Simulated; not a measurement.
# C₂H₃BF₂: a spread of methods and bases, part 2 of 2

Gaussian basis; the settings change from run to run. Earlier steps stand in the parts before.

**8. BCCD(T)/6-31G**

This run has atoms shaken by 0.15 Å, density fitting with def2-universal-jkfit, 4 DIIS vectors.

Input file in.yaml:

```yaml
crystal:
  periodic: [false, false, false]
  atoms:
    - {symbol: F, position_ang: [-2.206803, 0.522216, 0.864901]}
    - {symbol: B, position_ang: [-0.790815, 0.479509, 0.579004]}
    - {symbol: C, position_ang: [0.880304, -0.271845, 0.464308]}
    - {symbol: C, position_ang: [0.015618, -0.115170, -0.867878]}
    - {symbol: F, position_ang: [-0.341380, -1.251372, -1.624285]}
    - {symbol: H, position_ang: [0.511334, -1.410991, 1.258112]}
    - {symbol: H, position_ang: [1.281004, 0.422751, 0.971059]}
    - {symbol: H, position_ang: [0.435215, 0.550068, -1.416803]}
basis:
  gaussian: {orbitals: 6-31G, fitting: {mean_field: def2-universal-jkfit}}
hamiltonian: {xc: {name: HF}}
correlation: {method: bccd_t, diis_vectors: 4}
```

Launch:

```bash
dft run in.yaml --threads 2 --pin off --events-out ev --progress --plain --max-ram 4352MiB
```

What it wrote:

```text
Functional definition: HF
  name "HF"
  cite "Fock, Z. Phys. 61, 126 (1930) doi:10.1007/BF01340294"
  parent pbe
  exchange = exact_x
  correlation = 0
433 factors; integrals over basis functions are off by at most 9.4e-2 eV
mean field evaluation 1: about -8180.5201 eV, gradient 3.1e1 eV
mean field evaluation 2: about -8182.7470 eV, gradient 2.0e1 eV
mean field evaluation 4: about -8183.5100 eV, gradient 9.7e-1 eV
mean field evaluation 8: about -8183.5191 eV, gradient 1.1e-6 eV
mean field -8183.51910875 eV, -300.7387802580 hartree, gradient 1.1e-6 eV, S^2 0.000000; 0 other end points of the search recorded, 0 dependent functions left out; unrestricted orbitals would lower it
mean field evaluation 16: about -8183.7184 eV, gradient 6.1e-1 eV
5 core orbitals not correlated: weight in the atoms' cores, before any rotation towards them, 1.000 or more for the frozen orbitals, at most 0.000 for the correlated occupied ones
reference -8183.51910875 eV, -300.7387802580 hartree; 14, 14 occupied and 32, 32 virtual orbitals, 433 factors
second order -13.40019128 eV of doubles, -0.00000000 eV of singles
cycle   1  -13.47030170 eV  change   -7.0e-2 eV  update   1.2e-1
cycle   2  -13.95593797 eV  change   -4.9e-1 eV  update   5.0e-2
cycle   3  -14.14964811 eV  change   -1.9e-1 eV  update   2.9e-2
cycle   4  -14.15253280 eV  change   -2.9e-3 eV  update   8.8e-3
cycle   5  -14.15067088 eV  change    1.9e-3 eV  update   4.3e-3
cycle   6  -14.15151319 eV  change   -8.4e-4 eV  update   1.9e-3
cycle   7  -14.14996549 eV  change    1.5e-3 eV  update   1.1e-3
cycle   8  -14.15025904 eV  change   -2.9e-4 eV  update   6.4e-4
cycle   9  -14.15004464 eV  change    2.1e-4 eV  update   4.0e-4
cycle  10  -14.15022987 eV  change   -1.9e-4 eV  update   2.4e-4
cycle  11  -14.15038541 eV  change   -1.6e-4 eV  update   1.4e-4
cycle  12  -14.15040503 eV  change   -2.0e-5 eV  update   7.3e-5
cycle  13  -14.15046611 eV  change   -6.1e-5 eV  update   3.8e-5
cycle  14  -14.15044940 eV  change    1.7e-5 eV  update   2.2e-5
perturbative correction -0.49577553 eV, -0.0182194147 hartree
Total energy: -8198.16533368 eV, -301.2770190966 hartree
```

Wall time 0.8 s (2 threads of Arm Neoverse V2, shared host).

**9. wPBEh/aug-pcseg-2**

Set apart from the defaults: high accuracy.

Input file in.yaml:

```yaml
crystal:
  periodic: [false, false, false]
  atoms:
    - {symbol: F, position_ang: [-1.959157, 0.811037, 0.881611]}
    - {symbol: B, position_ang: [-0.812769, 0.468375, 0.359509]}
    - {symbol: C, position_ang: [0.566310, -0.110780, 0.615392]}
    - {symbol: C, position_ang: [-0.004007, -0.019894, -0.832990]}
    - {symbol: F, position_ang: [-0.254717, -1.172621, -1.528767]}
    - {symbol: H, position_ang: [0.487106, -1.092894, 1.089028]}
    - {symbol: H, position_ang: [1.521677, 0.365847, 0.802452]}
    - {symbol: H, position_ang: [0.547757, 0.693831, -1.442036]}
basis:
  gaussian: {orbitals: aug-pcseg-2}
hamiltonian: {xc: {name: wPBEh}}
accuracy: high
output: {forces: true}
```

Launched as before.

What it wrote:

```text
Functional definition: wPBEh
  name "wPBEh"
  cite "Heyd, Scuseria & Ernzerhof, J. Chem. Phys. 118, 8207 (2003) doi:10.1063/1.1564060"
  cite "Krukau, Vydrov, Izmaylov & Scuseria, J. Chem. Phys. 125, 224106 (2006) doi:10.1063/1.2404663"
  cite "Heyd & Scuseria, J. Chem. Phys. 120, 7274 (2004) doi:10.1063/1.1668634"
  cite "Ernzerhof & Perdew, J. Chem. Phys. 109, 3313 (1998) doi:10.1063/1.476928"
  cite "Perdew, Burke & Ernzerhof, Phys. Rev. Lett. 77, 3865 (1996) doi:10.1103/PhysRevLett.77.3865"
  parent pbe
  parameter a = 0.25
  parameter omega = 0.11/bohr
  exchange = wpbe_x - a*pbe_x_sr(omega) + a*exact_x_sr(omega)
  correlation = pbe_c
4492 factors; integrals over basis functions are off by at most 3.0e-9 eV
184 factors; integrals over basis functions are off by at most 2.0e-9 eV
mean field evaluation 1: about -8219.9719 eV, gradient 6.1e1 eV
mean field evaluation 2: about -8215.5501 eV, gradient 7.0e1 eV
mean field evaluation 4: about -8227.7976 eV, gradient 5.1e0 eV
mean field evaluation 8: about -8228.0029 eV, gradient 2.6e-1 eV
mean field evaluation 16: about -8228.0031 eV, gradient 1.3e-4 eV
mean field -8228.00305751 eV, -302.3735352227 hartree, gradient 1.6e-8 eV, S^2 0.000000; 0 other end points of the search recorded, 0 dependent functions left out
the calculation of the forces begins
reference -8228.00306459 eV, -302.3735354830 hartree; 19, 19 occupied and 280, 280 virtual orbitals, 4492 factors
Total energy: -8228.00306459 eV, -302.3735354830 hartree
Atom 0 at    -1.959157     0.811037     0.881611 Å, force     0.042020    -0.012922    -0.021844 eV/Å
Atom 1 at    -0.812769     0.468375     0.359509 Å, force     0.006983    -0.009354     0.014160 eV/Å
Atom 2 at     0.566310    -0.110780     0.615392 Å, force    -0.007869    -0.001436     0.017138 eV/Å
Atom 3 at    -0.004007    -0.019894    -0.832990 Å, force     0.037073     0.111462     0.034854 eV/Å
Atom 4 at    -0.254717    -1.172621    -1.528767 Å, force    -0.013824    -0.068127    -0.043036 eV/Å
Atom 5 at     0.487106    -1.092894     1.089028 Å, force     0.002790     0.036284    -0.017115 eV/Å
Atom 6 at     1.521677     0.365847     0.802452 Å, force    -0.036554    -0.020571    -0.009579 eV/Å
Atom 7 at     0.547757     0.693831    -1.442036 Å, force    -0.030619    -0.035336     0.025421 eV/Å
Dipole moment:     0.266091     0.212853     0.167004 e Å
```

Run time: 48 s. Hardware: 2 threads of Arm Neoverse V2, shared host; peak memory 2.8 GiB.

Largest force 0.123 eV/Å, dipole 1.82 D.

**10. wB97X-V/6-31G***

Set apart from the defaults: atoms shaken by 0.08 Å.

Input file in.yaml:

```yaml
crystal:
  periodic: [false, false, false]
  atoms:
    - {symbol: F, position_ang: [-1.841678, 0.794256, 0.769276]}
    - {symbol: B, position_ang: [-0.891986, 0.421231, 0.316458]}
    - {symbol: C, position_ang: [0.520515, -0.268821, 0.732186]}
    - {symbol: C, position_ang: [0.094472, 0.004279, -0.913439]}
    - {symbol: F, position_ang: [-0.248026, -1.158051, -1.556929]}
    - {symbol: H, position_ang: [0.667072, -1.042059, 1.219959]}
    - {symbol: H, position_ang: [1.591845, 0.247291, 0.880253]}
    - {symbol: H, position_ang: [0.566462, 0.660216, -1.311106]}
basis:
  gaussian: {orbitals: "6-31G*"}
hamiltonian: {xc: {name: wB97X-V}}
output: {forces: true}
```

Launched as before.

What it wrote:

```text
Functional definition: wB97X-V
  name "wB97X-V"
  cite "Mardirossian & Head-Gordon, Phys. Chem. Chem. Phys. 16, 9904 (2014) doi:10.1039/C3CP54374A"
  cite "Becke, J. Chem. Phys. 107, 8554 (1997) doi:10.1063/1.475007"
  cite "Vydrov & Van Voorhis, J. Chem. Phys. 133, 244103 (2010) doi:10.1063/1.3521275"
  parameter omega = 0.3/bohr
  parameter cx = 0.167
  parameter cx1 = 0.603
  parameter cx2 = 1.194
  parameter css0 = 0.556
  parameter css1 = -0.257
  parameter cos0 = 1.219
  parameter cos1 = -1.850
  parameter b = 6.0
  parameter c = 0.01
  exchange = spin_sum(e_x_unif_sr(omega)*poly(b97_u_x, 1 - cx, cx1, cx2)) + cx*exact_x_sr(omega) + exact_x_lr(omega)
  correlation = spin_sum(e_c_pw_same_spin*poly(b97_u_same, css0, css1))
      + integral(e_c_pw_opposite_spin*poly(b97_u_opposite, cos0, cos1)) + vv10(b, c)
776 factors; integrals over basis functions are off by at most 8.9e-4 eV
180 factors; integrals over basis functions are off by at most 4.5e-6 eV
mean field evaluation 1: about -8222.9502 eV, gradient 3.5e1 eV
mean field evaluation 2: about -8224.2273 eV, gradient 2.7e1 eV
mean field evaluation 4: about -8225.4186 eV, gradient 1.6e0 eV
mean field evaluation 8: about -8225.5751 eV, gradient 1.3e-1 eV
mean field evaluation 16: about -8225.5752 eV, gradient 2.7e-4 eV
mean field -8225.57517410 eV, -302.2843121529 hartree, gradient 3.7e-5 eV, S^2 0.000000; 0 other end points of the search recorded, 0 dependent functions left out
the calculation of the forces begins
reference -8225.57517310 eV, -302.2843121164 hartree; 19, 19 occupied and 62, 62 virtual orbitals, 776 factors
Total energy: -8225.57517310 eV, -302.2843121164 hartree
Atom 0 at    -1.841678     0.794256     0.769276 Å, force   -15.341233     5.742732     6.661967 eV/Å
Atom 1 at    -0.891986     0.421231     0.316458 Å, force    18.160978    -6.490974    -6.908751 eV/Å
Atom 2 at     0.520515    -0.268821     0.732186 Å, force     0.361191    11.006863    -6.363904 eV/Å
Atom 3 at     0.094472     0.004279    -0.913439 Å, force    -8.245130    -9.263808     9.744451 eV/Å
Atom 4 at    -0.248026    -1.158051    -1.556929 Å, force     0.265422     0.209563    -1.131925 eV/Å
Atom 5 at     0.667072    -1.042059     1.219959 Å, force     0.609185    -8.860700     4.074765 eV/Å
Atom 6 at     1.591845     0.247291     0.880253 Å, force    -2.630650    -0.194205    -0.238403 eV/Å
Atom 7 at     0.566462     0.660216    -1.311106 Å, force     6.820237     7.850529    -5.838200 eV/Å
Dipole moment:    -0.042666     0.289035     0.139706 e Å
```

Run time: 4.6 s. Hardware: 2 threads of Arm Neoverse V2, shared host.

Largest force 20.486 eV/Å, dipole 1.56 D.

**11. The runs in one table**

```csv
level,charge,multiplicity,geometry,functions,energy (eV),time
RPA/cc-pVTZ-DK,0,1,relaxed,192,-8229.370,2.6 s
revPBE0/def2-SVP,0,1,"relaxed, point charge",85,-8222.599,2.9 s
r2SCAN0/def2-TZVPP,0,1,relaxed,197,-8231.037,2.5 s
r2SCAN50/def2-TZVPD,0,1,relaxed,218,-8230.164,4.2 s
revPBE/def2-TZVPP,0,1,shaken,197,-8226.948,11 s
wPBEh/ANO-RCC-VTZP,0,1,shaken,192,-8227.837,9.5 s
BCCD(T)/6-31G,0,1,shaken,51,-8198.165,0.8 s
wPBEh/aug-pcseg-2,0,1,relaxed,299,-8228.003,48 s
wB97X-V/6-31G*,0,1,shaken,81,-8225.575,4.6 s
```

**12. Summary of results**

This closing draws on all 2 parts.

```
                                         quantity                    value
                                             runs                        9
                                         quickest     BCCD(T)/6-31G, 0.8 s
                                          slowest  wPBEh/aug-pcseg-2, 48 s
spread of total energies, same state and geometry                   3.0 eV
```

What this shows: wPBEh/aug-pcseg-2 took 59 times as long as BCCD(T)/6-31G. The jobs differ in tasks and options as well as level. Total energies at one charge and spin differ by 3 eV between levels, so only differences within one level mean anything. At the PBE0-D4/def2-TZVP geometry and in the same state, runs without warnings or point charges leave forces up to 0.12 eV/Å (wPBEh/aug-pcseg-2), against 34.9 eV/Å where the atoms were moved.
